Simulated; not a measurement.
# NaLu2Pd2: a trial structure relaxed

The task: take a trial cell of NaLu2Pd2 to zero force and stress.

Program: an electronic-structure code. Level of theory: DFT PBE, scalar-relativistic, plane waves, PAW. These are calculated values, not measurements.

## 1. The structure to begin with

Symmetry: P-6m2, No. 187, hexagonal system. Conventional cell: a = 3.766 Å, b = 3.766 Å, c = 8.093 Å, α = 90.00°, β = 90.00°, γ = 120.00°. Na (site symmetry -6m2) is surrounded by 6 Lu at 3.21 Å. Lu (site symmetry 3m) has 6 Pd at 2.75 Å as nearest neighbours. Pd (site symmetry -6m2) is surrounded by 3 Pd at 2.17 Å.

Coordinates:

```cif
data_structure
_symmetry_space_group_name_H-M 'P-6m2'
_symmetry_Int_Tables_number 187
_cell_length_a 3.7659
_cell_length_b 3.7659
_cell_length_c 8.0931
_cell_angle_alpha 90.000
_cell_angle_beta 90.000
_cell_angle_gamma 120.000
_cell_volume 99.40
loop_
_atom_site_label
_atom_site_type_symbol
_atom_site_symmetry_multiplicity
_atom_site_Wyckoff_symbol
_atom_site_fract_x
_atom_site_fract_y
_atom_site_fract_z
_atom_site_occupancy
Na1 Na 1 f 0.66667 0.33333 0.50000 1
Lu1 Lu 2 g 0.00000 0.00000 0.20769 1
Pd1 Pd 1 c 0.33333 0.66667 0.00000 1
Pd2 Pd 1 e 0.66667 0.33333 0.00000 1
```

The cell is invented: species swapped into a database cell of La2Ni2I (P-6m2, No. 187), with Lu on the La sites, Pd on the Ni sites and Na on the I sites. Lengths come from tabulated atomic sizes and are only a guess.

## 2. Probe: one point on a coarse mesh

Input file input.yaml:

```yaml
crystal:
  lattice:
    - [3.76589655, 0.0, 0.0]
    - [-1.88294828, 3.26136208, 0.0]
    - [0.0, 0.0, 8.09314917]
  atoms:
    - { symbol: Na, position: [0.66666667, 0.33333333, 0.5] }
    - { symbol: Lu, position: [0.0, 0.0, 0.20769344] }
    - { symbol: Lu, position: [0.0, 0.0, 0.79230656] }
    - { symbol: Pd, position: [0.33333333, 0.66666667, 0.0] }
    - { symbol: Pd, position: [0.66666667, 0.33333333, 0.0] }
basis:
  ecutwfc: 420
kpoints:
  mp_grid: { grid: [6, 6, 2] }
hamiltonian:
  xc: pbe
scf:
  occupations: { method: gaussian, width: 0.1 }
  lower_state_search: "off"
output:
  forces: true
  stress: true
  eigenvalues: true
```

Started as:

```console
dft run input.yaml --threads 1 --pin off --max-ram 2560MiB --backend cpu --events-out ev --progress --plain --runs-dir out
```

What it wrote, cut to the lines that bear on the results:

```text
[...]
SCF converged after 11 iterations
Free energy (F): -44893.228300 eV
[...]
E sigma→0 (E₀):  -44893.219081 eV
Entropy (-TS):   -0.018438 eV (-3.688 meV/atom)
Fermi energy:    15.908726 eV
[...]
--- Forces (eV/Å), atoms counted from 1 ---
  atom   1  Na    -0.00000000    -0.00000000    -0.00000000
  atom   2  Lu    -0.00000000     0.00000000     2.81812076
  atom   3  Lu    -0.00000000    -0.00000000    -2.81812076
  atom   4  Pd    -0.00000000    -0.00000000    -0.00000000
  atom   5  Pd     0.00000000     0.00000000     0.00000000
[...]
--- Stress (GPa, compression-positive) ---
       56.341486       0.000000      -0.000000
        0.000000      56.341486       0.000000
       -0.000000       0.000000      25.891256
  P = ⅓ Tr σ = 46.1914 GPa (461.914 kbar)
--- Band table (eV; the first three rows and the last of 14) ---
[...]
```

Run time: 8.3 s. Hardware: 1 thread of Arm Neoverse V2, shared host; peak memory 0.35 GiB.

The probe gives pressure 46.2 GPa, largest force 2.82 eV/Å, gap on this mesh none (metal). A cheap, loose relaxation comes first.

(Continued in part 2 of 3.)
